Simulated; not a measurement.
# LaIrGe3 (I4mm): melt, quench and glass, part 3 of 4

What does a liquid and a glass of the formula of LaIrGe3 (I4mm) look like? Random packing, a short run at 2760 K, a quench and a relaxation.

DFT PBE, scalar-relativistic, plane waves, PAW.

### 12 Positions and forces

Extended XYZ, with forces in eV/Å:

```xyz
15
Lattice="6.910 0.000 0.000 0.000 6.910 0.000 0.000 0.000 6.910" Properties=species:S:1:pos:R:3:forces:R:3 pbc="T T T" time_fs=102.0 T=2544 dE=-2.3825
Ge    4.236    0.538    3.990   -1.396   -0.063    1.595
Ge    4.044    5.616    2.308   -2.077   -2.633    0.691
Ge    2.505    2.579    4.425    0.144   -0.472    1.906
Ge    6.471    2.841    0.954    0.716   -0.024   -0.105
Ge    5.486    0.280    1.385    0.982    0.574   -0.877
Ge    0.254    1.352    5.726    0.556    0.244    1.110
Ge    3.076    2.326    0.489   -0.751   -1.683    1.076
Ge    0.066    4.121    3.409   -1.918   -1.205   -0.071
Ge    6.271    6.321    4.443   -1.225   -1.139    1.376
Ir    4.613    2.313    2.465   -0.124    1.178   -0.351
Ir    2.159    3.722    2.468    1.499    1.317   -2.518
Ir    2.611    0.320    6.080    0.042    0.838   -1.115
La    1.275    6.997    2.648    2.610    1.736   -1.224
La    1.300    4.926    6.465   -1.059   -0.495   -0.162
La    4.369    4.572    6.450    1.999    1.829   -1.331
15
Lattice="6.910 0.000 0.000 0.000 6.910 0.000 0.000 0.000 6.910" Properties=species:S:1:pos:R:3:forces:R:3 pbc="T T T" time_fs=207.0 T=1975 dE=-1.8861
Ge    4.066    0.714    3.830   -1.557   -0.890    2.262
Ge    3.620    5.459    2.742    1.680   -1.406   -1.243
Ge    2.465    2.588    4.433    0.348    0.886    0.415
Ge    6.716    2.470    0.943    0.180    0.425   -0.066
Ge    5.428    0.286    1.542   -0.866   -0.652   -0.107
Ge    0.317    1.590    5.500    0.447   -0.462    0.446
Ge    3.119    2.286    0.450   -0.058   -1.007   -0.710
Ge   -0.195    4.096    3.080   -1.655   -0.526    0.192
Ge    5.953    6.407    4.584    0.460   -0.462    0.041
Ir    4.594    2.450    2.489    1.094    2.822   -1.057
Ir    1.991    3.724    2.176    0.284   -0.533    0.460
Ir    2.944    0.133    6.080   -0.839   -0.154    0.464
La    1.222    6.844    2.686    0.115    1.686   -0.402
La    1.024    4.815    6.356    2.543    0.640   -0.144
La    4.709    4.763    6.706   -2.175   -0.367   -0.552
15
Lattice="6.910 0.000 0.000 0.000 6.910 0.000 0.000 0.000 6.910" Properties=species:S:1:pos:R:3:forces:R:3 pbc="T T T" time_fs=309.0 T=2065 dE=-2.1715
Ge    3.710    0.751    3.959    0.805   -1.172    0.139
Ge    3.749    5.214    2.755    1.287    0.569    0.285
Ge    2.513    2.650    4.596    1.657    2.965   -0.520
Ge    6.955    2.363    0.723   -0.424   -0.129    0.763
Ge    4.752    0.283    1.314    0.674    0.412   -0.199
Ge    0.555    1.658    5.169   -1.927   -0.509    1.503
Ge    2.969    2.332    0.361    0.655   -1.005   -0.042
Ge   -0.289    3.925    3.326   -0.066   -0.769   -0.895
Ge    5.831    6.504    4.600    0.301   -0.252    0.079
Ir    4.542    2.454    2.585    0.580    1.409   -0.894
Ir    2.138    3.775    2.145   -2.790   -1.580    0.778
Ir    3.204    0.011    6.235    0.347   -0.152    1.416
La    1.148    6.889    2.730   -0.301    0.559   -2.057
La    1.350    5.079    6.508    0.082   -0.322   -0.625
La    4.932    4.588    6.618   -0.880   -0.025    0.270
15
Lattice="6.910 0.000 0.000 0.000 6.910 0.000 0.000 0.000 6.910" Properties=species:S:1:pos:R:3:forces:R:3 pbc="T T T" time_fs=411.0 T=1521 dE=-3.0245
Ge    3.863    0.709    4.227   -0.998    0.756   -0.284
Ge    4.017    5.207    2.759   -1.649   -0.538   -0.013
Ge    2.751    3.057    4.849    0.429   -0.267   -1.764
Ge    7.000    2.414    0.881   -1.378    0.212   -1.281
Ge    4.974    0.342    1.487   -0.099    0.179   -0.106
Ge    0.371    1.945    5.182    1.058   -0.990    0.808
Ge    2.790    2.306    0.326    1.047   -1.092    0.131
Ge   -0.159    3.350    3.285   -0.303    1.602    0.297
Ge    6.001    6.460    4.543    0.821   -0.152    0.221
Ir    4.586    2.695    2.592   -1.596   -0.159    0.024
Ir    1.899    3.648    2.053    1.441    1.034    1.724
Ir    3.313    0.004    6.554    0.172   -0.080    0.350
La    1.193    6.958    2.403    0.807   -0.026    0.547
La    1.231    5.212    6.494    0.466   -0.588   -0.827
La    4.881    4.601    6.682   -0.219    0.110    0.174
15
Lattice="6.910 0.000 0.000 0.000 6.910 0.000 0.000 0.000 6.910" Properties=species:S:1:pos:R:3:forces:R:3 pbc="T T T" time_fs=513.0 T=768 dE=-3.1748
Ge    3.723    0.671    4.243    0.296    0.296    0.037
Ge    4.087    5.046    2.707   -1.392    1.355    0.324
Ge    2.751    2.962    4.450    0.509    0.335    1.670
Ge    7.111    2.608    0.728   -0.614   -0.391    0.544
Ge    5.280    0.166    1.593   -0.712    1.129    0.387
Ge    0.571    1.607    5.306    0.529    0.203    0.035
Ge    3.126    2.458    0.364    0.102   -0.239    0.473
Ge   -0.213    3.591    3.389    0.520   -0.338   -0.068
Ge    5.826    6.435    4.438    2.178   -0.190   -0.004
Ir    4.529    2.702    2.636    1.194   -1.713   -0.123
Ir    2.060    3.767    2.351   -1.736    0.262   -2.008
Ir    3.209    0.119    6.567    0.702   -0.252    0.673
La    1.520    7.035    2.536   -1.235    0.206   -1.448
La    1.350    5.224    6.329   -0.143   -0.565    0.297
La    4.910    4.733    6.744   -0.197   -0.101   -0.789
15
Lattice="6.910 0.000 0.000 0.000 6.910 0.000 0.000 0.000 6.910" Properties=species:S:1:pos:R:3:forces:R:3 pbc="T T T" time_fs=618.0 T=925 dE=-4.1278
Ge    3.821    0.543    4.370    0.556    0.689   -0.673
Ge    3.943    5.044    3.034   -0.852   -0.280   -0.338
Ge    2.841    3.002    4.545    1.241    0.128    0.229
Ge    6.996    2.468    0.761   -0.536    0.389   -0.192
Ge    4.863    0.097    1.689    1.244    0.650    0.362
Ge    0.803    1.755    5.237   -0.317   -0.583    0.402
Ge    3.536    2.297    0.479   -0.587    1.479    0.174
Ge   -0.170    3.827    3.257    0.421   -0.499   -0.081
Ge    6.220    6.447    4.421   -0.312    0.194   -0.013
Ir    4.699    2.571    2.684   -1.402   -0.250    0.858
Ir    2.037    3.688    2.276    0.425   -0.447   -0.869
Ir    3.260    0.055    6.653   -0.315   -0.054    0.659
La    1.352    7.049    2.392    0.273    0.194   -0.772
La    1.386    5.188    6.350    0.117   -1.088    0.477
La    4.954    4.809    6.624    0.042   -0.522   -0.222
15
Lattice="6.910 0.000 0.000 0.000 6.910 0.000 0.000 0.000 6.910" Properties=species:S:1:pos:R:3:forces:R:3 pbc="T T T" time_fs=720.0 T=409 dE=-4.5139
Ge    3.968    0.548    4.266   -0.421    0.807    0.797
Ge    3.845    5.052    3.033   -0.682    0.306   -0.569
Ge    3.018    3.091    4.764   -0.032   -0.681   -0.252
Ge    7.063    2.560    0.747   -1.211   -0.571   -0.016
Ge    5.108    0.263    1.650   -0.055    0.542   -0.049
Ge    0.819    1.655    5.281    0.734   -0.193    0.138
Ge    3.400    2.404    0.615    0.509    0.034   -0.779
Ge   -0.111    3.736    3.298    0.100   -0.324    0.065
Ge    6.253    6.448    4.363    0.091   -0.288    0.235
Ir    4.628    2.708    2.819   -0.242   -0.755    0.155
Ir    2.033    3.577    2.145   -0.285    0.950    1.260
Ir    3.184    0.185    6.748   -0.015   -0.999   -0.682
La    1.494    7.075    2.262    0.099   -0.065   -0.084
La    1.228    5.028    6.362    1.470    0.775    0.143
La    4.888    4.831    6.754   -0.060    0.463   -0.360
```

### 13 Relaxing the quenched cell, volume free

The input, input.yaml:

```yaml
crystal:
  lattice:
    - [6.9103564704, 0.0, 0.0]
    - [0.0, 6.9103564704, 0.0]
    - [0.0, 0.0, 6.9103564704]
  atoms:
    - { symbol: Ge, position: [0.5742266702, 0.0792820156, 0.617331217] }
    - { symbol: Ge, position: [0.5564486536, 0.7310337828, 0.438945936] }
    - { symbol: Ge, position: [0.4366748596, 0.4472498403, 0.6894194817] }
    - { symbol: Ge, position: [0.022127169, 0.3704032086, 0.108039987] }
    - { symbol: Ge, position: [0.7391117247, 0.0380434058, 0.238745433] }
    - { symbol: Ge, position: [0.1185536244, 0.2395496326, 0.7642448196] }
    - { symbol: Ge, position: [0.4920348524, 0.3478606964, 0.0890645075] }
    - { symbol: Ge, position: [0.9838924108, 0.5405816708, 0.4773145072] }
    - { symbol: Ge, position: [0.9048184059, 0.9330417321, 0.6313069879] }
    - { symbol: Ir, position: [0.6697424922, 0.3918922375, 0.4079734446] }
    - { symbol: Ir, position: [0.2942146568, 0.5176626563, 0.310382548] }
    - { symbol: Ir, position: [0.4607362443, 0.026776817, 0.9765578839] }
    - { symbol: La, position: [0.2161607957, 0.0238257617, 0.3272706144] }
    - { symbol: La, position: [0.1777420788, 0.7276059046, 0.9206051042] }
    - { symbol: La, position: [0.7073218135, 0.6990768165, 0.9773533854] }
basis:
  ecutwfc: 420
kpoints:
  mp_grid: { grid: [1, 1, 1] }
hamiltonian:
  xc: pbe
scf:
  occupations: { method: gaussian, width: 0.05 }
output:
  forces: true
  stress: true
  eigenvalues: true
relax:
  adjacent_minimum: "off"
  f_tol: 0.05
  max_steps: 45
  cell: { stress_tol: 0.3, fix: [shape] }
```

On the command line:

```console
$ dft run input.yaml --threads 8 --pin off --max-ram 14336MiB --backend cpu --events-out ev --progress --plain --runs-dir out
```

Output, cut to the lines that bear on the results:

```text
Warning: RAYON_NUM_THREADS=8 ignored (pool sized by the plan → 8); use --threads N
[...]
Pseudopotentials: kind: paw
Pseudopotential: Ge, paw, valence charge 14, recommended cutoff 420 eV (normal), Ge.paw
Pseudopotential: Ir, paw, valence charge 17, recommended cutoff 420 eV (normal), Ir.paw
Pseudopotential: La, paw, valence charge 11, recommended cutoff 420 eV (normal), La.paw
Functional definition: PBE
[...]
Crystal: 15 atoms, lattice volume = 329.990 Å³
[...]
relax step  10: F+E_penalty+E_count = -93219.15732987 eV  Δ(F+E_penalty+E_count) = +5.942e-2 eV  max|allowed force component| = 2.883e-1 eV/Å  Δτ_max = 0.1787 Å  P = -0.360 GPa  Ω = 333.130 Å³  energy of the carried Pulay correction = -6.387e-4 eV  fix = [alpha, beta, gamma, b/a, c/a]  (7 [...]
relax step  11: F+E_penalty+E_count = -93219.22361226 eV  Δ(F+E_penalty+E_count) = -6.861e-3 eV  max|allowed force component| = 6.418e-2 eV/Å  Δτ_max = 0.0528 Å  P = -0.037 GPa  Ω = 331.050 Å³  energy of the carried Pulay correction = -2.163e-4 eV  fix = [alpha, beta, gamma, b/a, c/a]  [...]
```

### 14 More of the same log: the quenched cell relaxed, volume free

Output, continued:

```text
relax step  12: F+E_penalty+E_count = -93219.22573359 eV  Δ(F+E_penalty+E_count) = -2.121e-3 eV  max|allowed force component| = 6.133e-2 eV/Å  Δτ_max = 0.0164 Å  P = +0.022 GPa  Ω = 330.739 Å³  energy of the carried Pulay correction = -1.529e-4 eV  fix = [alpha, beta, gamma, b/a, c/a]  reactions: b/a -0.680, c/a -0.933 GPa; alpha +0.158, beta +0.495, gamma -1.042 GPa/rad  (6 SCF iters, dr2 threshold 2.57e-7 eV, accepted)
relax step  13: F+E_penalty+E_count = -93219.22771686 eV  Δ(F+E_penalty+E_count) = -1.983e-3 eV  max|allowed force component| = 2.759e-2 eV/Å  Δτ_max = 0.0275 Å  P = +0.038 GPa  Ω = 330.674 Å³  energy of the carried Pulay correction = -1.396e-4 eV  fix = [alpha, beta, gamma, b/a, c/a]  reactions: b/a -0.692, c/a -0.981 GPa; alpha +0.161, beta +0.452, gamma -1.029 GPa/rad  (6 SCF iters, dr2 threshold 2.35e-7 eV, accepted)
relax step  14: F+E_penalty+E_count = -93219.23137388 eV  Δ(F+E_penalty+E_count) = -3.657e-3 eV  max|allowed force component| = 4.253e-2 eV/Å  Δτ_max = 0.0798 Å  P = +0.018 GPa  Ω = 330.507 Å³  energy of the carried Pulay correction = -1.054e-4 eV  fix = [alpha, beta, gamma, b/a, c/a]  reactions: b/a -0.752, c/a -0.972 GPa; alpha +0.138, beta +0.356, gamma -1.033 GPa/rad  (8 SCF iters, accepted)
relax step  15: F+E_penalty+E_count = -93219.23448822 eV  Δ(F+E_penalty+E_count) = -3.114e-3 eV  max|allowed force component| = 1.042e-1 eV/Å  Δτ_max = 0.1983 Å  P = -0.027 GPa  Ω = 329.965 Å³  energy of the carried Pulay correction = +5.141e-6 eV  fix = [alpha, beta, gamma, b/a, c/a]  reactions: b/a -1.053, c/a -0.748 GPa; alpha +0.007, beta +0.017, gamma -0.953 GPa/rad  (9 SCF iters, accepted)
relax step  16: F+E_penalty+E_count = -93219.23788598 eV  Δ(F+E_penalty+E_count) = -3.398e-3 eV  max|allowed force component| = 4.536e-2 eV/Å  Δτ_max = 0.0445 Å  P = -0.005 GPa  Ω = 330.094 Å³  energy of the carried Pulay correction = -2.120e-5 eV  fix = [alpha, beta, gamma, b/a, c/a]  reactions: b/a -1.042, c/a -0.723 GPa; alpha +0.006, beta +0.072, gamma -0.963 GPa/rad  (6 SCF iters, dr2 threshold 6.78e-7 eV, accepted)
Initial wavefunctions: pseudopotential atomic-orbital guess (no wavefunctions were taken with the density)
iter 1 solved again at ethr=4.06e-7 eV; its pass at ethr=3.10e-3 eV (dr2=8.52e-4 eV) is discarded
SCF iter   1: F=—  HF=-93219.237881 eV  |F-HF|=—  |Δ(HF+E_count)|=         —  Δρ=4.43e-6  dr2=6.73e-8  ethr=4.06e-7  ⟨swp⟩=4.0  Hψ=768  notcnv=0
eigensolver tolerance schedule: the retry pair's looser diagonalisation over-reported the residual by 12659.46 of it (diagonalisation noise at an unbounded share of the residual, at the tolerance the schedule requests for it); recorded, not acted on — ethr = c·dr2/N_el stays at c = 1.0e-1
preconditioner: auto → Resta (q_TF=auto, 2.530 Å⁻¹)  ε∞=3.5  [insulator: Δε(μ)=0.594 eV  Ē_g=17.265 eV  σ=0.050 eV  W_gap=1.00  n_scr=80 (ndim 8)  ℏωp=27.4 eV  f_vac=0.007  D(μ)=0.00/eV (n_scr^D=0)  ε∞_Penn≈3.5]
SCF iter   2: F=—  HF=-93219.237886 eV  |F-HF|=—  |Δ(HF+E_count)|=   5.32e-6  Δρ=2.75e-6  dr2=3.13e-8  ethr=3.21e-11  ⟨swp⟩=3.0  Hψ=336  notcnv=0
SCF iter   3: F=—  HF=-93219.237886 eV  |F-HF|=—  |Δ(HF+E_count)|=   1.24e-8  Δρ=1.55e-6  dr2=1.10e-8  ethr=1.49e-11  ⟨swp⟩=2.0  Hψ=150  notcnv=0
iter 4 did not close the SCF: its close was put off for the readings that it lacked (scf_convergence_deferred on its scf_iter line)
SCF iter   4: F=-93219.237886 eV  HF=-93219.237886 eV  |F-HF|=6.11e-10  |Δ(HF+E_count)|=   9.33e-9  Δρ=4.11e-7  dr2=1.12e-9  ethr=5.26e-12  ⟨swp⟩=2.0  Hψ=168  notcnv=0
iter 5 did not close the SCF: its close was put off for the readings that it lacked (scf_convergence_deferred on its scf_iter line)
SCF iter   5: F=-93219.237886 eV  HF=-93219.237886 eV  |F-HF|=1.16e-10  |Δ(HF+E_count)|=  8.73e-11  Δρ=2.41e-7  dr2=2.10e-10  ethr=1.00e-12  ⟨swp⟩=2.0  Hψ=182  notcnv=0
SCF iter   6: F=-93219.237886 eV  HF=-93219.237886 eV  |F-HF|=0.00e0  |Δ(HF+E_count)|=  2.91e-11  Δρ=4.82e-8  dr2=1.05e-11  ethr=1.00e-12  ⟨swp⟩=4.0  Hψ=415  notcnv=0
SCF 17 converged in 6 iterations: F = -93219.237886 eV  dr2 = 1.05e-11
relax step  17: F+E_penalty+E_count = -93219.23788600 eV  Δ(F+E_penalty+E_count) = -2.340e-8 eV  max|allowed force component| = 4.535e-2 eV/Å  Δτ_max = 0.0000 Å  P = -0.005 GPa  Ω = 330.094 Å³  fix = [alpha, beta, gamma, b/a, c/a]  reactions: b/a -1.042, c/a -0.723 GPa; alpha +0.006, beta +0.072, gamma -0.964 GPa/rad  stress off target by 5.22e-3 GPa on what of the cell is left free  SCF on the basis re-selected at this cell (its energy is not comparable with the rows above)  (6 SCF iters)
basis re-selected at this cell: Δ(F+E_penalty+E_count) = -2.340e-8 eV, ΔP = +0.000 GPa vs the last step (what re-selecting the basis moved, of the pressure what is left beyond the Pulay correction that the steps carried, after the strain that the cell walked since its last selection, with what the two solves' SCF thresholds leave and, on support functions, any second-order correction that the steps lacked; it is no measure of the basis error at this ecutwfc). This SCF's stress stands 5.22e-3 GPa from its target on what of the cell is left free (relax.cell.stress_tol is 3.00e-1 GPa) and its largest allowed force component is 4.54e-2 eV/Å (relax.f_tol is 5.00e-2 eV/Å): within both
SCF converged after 6 iterations
Free energy (F): -93219.237886 eV
Harris-Foulkes:  -93219.237886 eV  (|F-HF|=0.00e0)
Internal energy: -93219.237886 eV  (E = F + TS)
E sigma→0 (E₀):  -93219.237886 eV
Fermi energy:    12.413524 eV
--- Per-component energies (eV) ---
  E_band       = -1826.993980
  E_kinetic    = 3449.604384
  E_local      = -29458.318229  (includes V_loc(G=0)·N_el)
  E_nonlocal   = 4261.950232
  E_hartree    = 12763.840990
  E_xc         = -1904.801479
  E_vxc        = -1927.713870  (∫ρ·V_xc dr)
  E_paw        = -62087.118104  (= ΣΔE_a)
  E_vpaw       = -3680.201593  (= ΣTr[D̂ρ^β])
  E_aug_tail   = 0.003046  (compensation charges beyond the density's cutoff)
  E_ewald      = -20244.398726
  E_smearing   = -0.000000  (= −TS)
  E_closure    = 0.000000  (closes the sum)
  Σ components = -93219.237886   (vs F -93219.237886, Δ=0.00e0)
--- Forces (eV/Å), atoms counted from 1 ---
  atom   1  Ge     0.02104496    -0.00962573    -0.00766841
  atom   2  Ge    -0.00195204    -0.00781023     0.00937183
  atom   3  Ge     0.02552484     0.03076747    -0.01529737
  atom   4  Ge     0.00978034     0.01101397     0.00332447
  atom   5  Ge    -0.01140187     0.00166250     0.00889099
  atom   6  Ge    -0.04535008    -0.04069024     0.02110905
  atom   7  Ge     0.00525317    -0.00687176    -0.03103434
  atom   8  Ge    -0.00037339     0.01364188     0.01513758
  atom   9  Ge    -0.00258703     0.01178090    -0.00291814
  atom  10  Ir    -0.03502732    -0.01379557    -0.00551016
  atom  11  Ir     0.01667448    -0.01693963     0.01691224
  atom  12  Ir     0.02519272     0.02753477     0.00130749
  atom  13  La     0.00230792     0.01554504    -0.01910507
  atom  14  La    -0.01898043    -0.01029328     0.01400614
  atom  15  La     0.00989446    -0.00592034    -0.00852734
  max |Σ_I F_I| component: 1.06e-6 eV/Å
--- Stress (GPa, compression-positive) ---
        1.759742       0.963503      -0.071521
        0.963503      -1.047287      -0.006153
       -0.071521      -0.006153      -0.728112
  P = ⅓ Tr σ = -0.0052 GPa (-0.052 kbar)
--- Band table (eV) ---
  k-point 0: bands = ["-79.5344", "-79.2907", "-79.1879", "-36.5681", "-36.4965", "-36.3401", "-36.3181", "-36.2589", "-36.2241", "-36.1469", "-36.1342", "-36.0551", "-20.3852", "-20.2252", "-20.0559", "-12.4891", "-12.4780", "-12.4398", "-12.4242", "-12.4025", "-12.3812", "-12.3671", "-12.3108", "-12.2956", "-12.2856", "-12.2756", "-12.2541", "-12.2517", "-12.2349", "-12.2234", "-12.2059", "-12.1775", "-12.1703", "-12.1652", "-12.1582", "-12.1556", "-12.1422", "-12.1396", "-12.1327", "-12.1267", "-12.1104", "-12.1019", "-12.1011", "-12.0949", "-12.0853", "-12.0646", "-12.0561", "-12.0436", "-12.0005", "-11.9861", "-11.9789", "-11.9728", "-11.9616", "-11.9555", "-11.9511", "-11.9458", "-11.9355", "-11.9207", "-11.9071", "-11.9015", "-4.7279", "-4.4374", "-4.2523", "-4.2058", "-4.1696", "-4.0435", "-3.9344", "-3.7732", "-3.2858", "0.7097", "2.5309", "3.0147", "3.3574", "3.5290", "4.3209", "4.4125", "4.8730", "5.7571", "7.3561", "7.6581", "7.9482", "7.9725", "8.1967", "8.4094", "8.5247", "8.9120", "9.0000", "9.1552", "9.3798", "9.5273", "9.7311", "9.8319", "9.9426", "10.0827", "10.1926", "10.4165", "10.4240", "10.6624", "10.8563", "10.8895", "10.9805", "11.2718", "11.5633", "11.8093", "12.1165", "12.7106", "13.2024", "13.2711", "13.3198", "13.6188", "13.8474", "13.9787", "14.0945", "14.1412", "14.2288", "14.2764", "14.3340", "14.3461", "14.3651", "14.3924", "14.4367", "14.4746", "14.4845", "14.5730", "14.5953", "14.6174"]
--- Relaxed structure (16 steps of the walk, 15 accepted, 1 SCFs on fresh bases) ---
  F+E_penalty+E_count = -93219.23788600 eV   max|allowed force component| = 4.535e-2 eV/Å   (the final SCF, on the basis selected at the relaxed cell)
  cell:  # Å, volume = 330.0942 Å³
    - [6.911080522528667, -1.7196008444286123e-111, 1.936964255314292e-112]
    - [-1.7196008444286123e-111, 6.911080522528667, 2.5097897693803606e-111]
    - [1.936964255314292e-112, 2.5097897693803606e-111, 6.911080522528667]
  atoms:
    - { symbol: Ge, position: [0.5738399453164171, 0.07685753718150731, 0.6067108560959995] }
    - { symbol: Ge, position: [0.5321900155750146, 0.7544108504272218, 0.367139958214048] }
    - { symbol: Ge, position: [0.4128514460602553, 0.4158491299344756, 0.6607624205251232] }
    - { symbol: Ge, position: [-0.01570322582579151, 0.4100500054824368, 0.14401558751924184] }
    - { symbol: Ge, position: [0.7431909522883295, 0.05245113889284805, 0.22970801393527457] }
    - { symbol: Ge, position: [0.14607295324900266, 0.19672344870853864, 0.8543171555625253] }
    - { symbol: Ge, position: [0.4862880006235815, 0.3664783761894759, 0.08352344135659347] }
    - { symbol: Ge, position: [0.983511002749839, 0.4784895710541597, 0.5377841849340603] }
    - { symbol: Ge, position: [0.9213396653407345, 0.9655154980073214, 0.6356631370530254] }
    - { symbol: Ir, position: [0.666647926839291, 0.38573516031421995, 0.39919272925348676] }
    - { symbol: Ir, position: [0.27600401661174356, 0.519385592299469, 0.3380381283582973] }
    - { symbol: Ir, position: [0.4862522904857169, 0.021528449378492086, 0.9615436648392651] }
    - { symbol: La, position: [0.18546708073839308, 0.042255573916123175, 0.31205642744758766] }
    - { symbol: La, position: [0.2285792827378695, 0.7218443238864297, 0.9073484770194192] }
    - { symbol: La, position: [0.7272750991096029, 0.7063115229272802, 0.9367516752860517] }
```

It took 18 s on 8 threads of Arm Neoverse V1, shared host; peak memory 0.54 GiB.

Step by step:

```
step  energy from step 1 (eV/cell)  largest force component (eV/Å)  pressure (GPa)  volume (Å³)
   1                        0.0000                          1.4701            0.21       329.99
   2                       -0.6973                          0.6446            0.55       328.42
   3                       -1.0056                          0.7035            0.58       327.81
   4                       -1.0814                          0.5254            0.08       331.15
   5                       -1.1963                          0.1541           -0.04       331.51
   6                       -1.2197                          0.1271           -0.08       331.40
   7                       -1.2493                          0.1515            0.10       331.02
   8                       -1.2755                          0.1625           -0.02       331.08
   9                       -1.2959                          0.0911            0.03       330.53
 10x                       -1.2365                          0.2883           -0.36       333.13
  11                       -1.3028                          0.0642           -0.04       331.05
  12                       -1.3049                          0.0613            0.02       330.74
  13                       -1.3069                          0.0276            0.04       330.67
  14                       -1.3105                          0.0425            0.02       330.51
  15                       -1.3137                          0.1042           -0.03       329.97
  16                       -1.3171                          0.0454           -0.01       330.09
  17                       -1.3171                          0.0454           -0.01       330.09
```

Step 1 is the start. Step 17 repeats the geometry before on a plane-wave basis chosen anew for that cell, so the energy can jump there without any move; the table keeps such jumps. 1 step was tried and not accepted (marked x).

| input's cell | before | after | change |
| --- | --- | --- | --- |
| a (Å) | 6.910 | 6.911 | +0.0 % |
| b (Å) | 6.910 | 6.911 | +0.0 % |
| c (Å) | 6.910 | 6.911 | +0.0 % |
| volume (Å³/atom) | 22.00 | 22.01 | +0.0 % |

Largest move: Ge6, 0.72 Å, apart from the change of the cell.

[end of part 3 of 4]
